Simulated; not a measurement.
Program: an electronic-structure code.

Input:

```yaml
crystal:
  lattice:
    - [4.8056858228, 0.0, 0.0]
    - [0.0, 7.8988163389, 0.0]
    - [-1.9137934844, 0.0, 7.1223076016]
  atoms:
    - { symbol: Li, position: [0.85956263, 0.38481782, 0.39405538] }
    - { symbol: Li, position: [0.1166453, 0.84482745, 0.55666656] }
    - { symbol: V, position: [0.25146994, 0.5011506, 0.77361944], spin: 1.5 }
    - { symbol: V, position: [0.7372953, 1.00186517, 0.24302258], spin: 1.5 }
    - { symbol: H, position: [0.28066496, 0.49915255, 0.26140284] }
    - { symbol: H, position: [0.76709689, -0.00217842, 0.75128532] }
    - { symbol: P, position: [0.87973854, 0.34912074, 0.01072155] }
    - { symbol: P, position: [0.13105924, 0.85869824, 0.98503301] }
    - { symbol: P, position: [0.3796816, 0.1368947, 0.51938011] }
    - { symbol: P, position: [0.61227032, 0.65014409, 0.49421673] }
    - { symbol: O, position: [0.88915874, 0.56255018, 0.62044226] }
    - { symbol: O, position: [0.77530654, 0.18634763, 0.0749111] }
    - { symbol: O, position: [0.91955865, 0.84185678, 0.10825673] }
    - { symbol: O, position: [0.01582538, 0.44973871, 0.18756433] }
    - { symbol: O, position: [0.12151525, 0.03285718, 0.3900267] }
    - { symbol: O, position: [0.26014831, 0.303714, 0.56945921] }
    - { symbol: O, position: [1.02636471, 0.95460212, 0.8062876] }
    - { symbol: O, position: [0.06000539, 0.32160129, 0.86721366] }
    - { symbol: O, position: [0.3865673, 0.66393898, 0.61433533] }
    - { symbol: O, position: [0.52593918, 0.02776433, 0.68823132] }
    - { symbol: O, position: [0.21927403, 0.68053454, 0.93816216] }
    - { symbol: O, position: [0.39215649, 0.95370862, 0.1045941] }
    - { symbol: O, position: [0.50617132, 0.53914132, 0.32321057] }
    - { symbol: O, position: [0.58766745, 0.17748674, 0.39105151] }
    - { symbol: O, position: [0.71879024, 0.81908362, 0.42375926] }
    - { symbol: O, position: [0.59874483, 0.44990521, 0.90583385] }
magnetization:
  spin_polarized: true
basis:
  ecutwfc: 420.0
kpoints:
  mp_grid: { grid: [2, 1, 1] }
hamiltonian:
  xc: pbesol
scf:
  occupations: { method: fermi_dirac, width: 0.05 }
  lower_state_search: "off"
  max_iter: 74
md:
  timestep: 0.5
  n_steps: 25
  ensemble: nve
  temperature: 800.0
  initial_velocities: maxwell_boltzmann
  seed: 919452
  friction: 0.01
```

Run as:

```bash
$ dft run input.yaml --threads 1 --pin off --max-ram 3072MiB --backend cpu --events-out ev --progress --plain --runs-dir out
```

Does this input run?

The input was rejected before any iteration.

```
Error: invalid value for `md.friction`: only applies to ensemble: nvt_langevin or npt_langevin — drop it or switch ensemble
```

Cost: the PBEsol dynamics run behind this (26 atoms in its input) lasted 0.03 s of wall time on one thread of Intel Xeon Platinum 8259CL (Skylake/Cascade Lake). The host was shared, so the time is rough. The program was a development build.
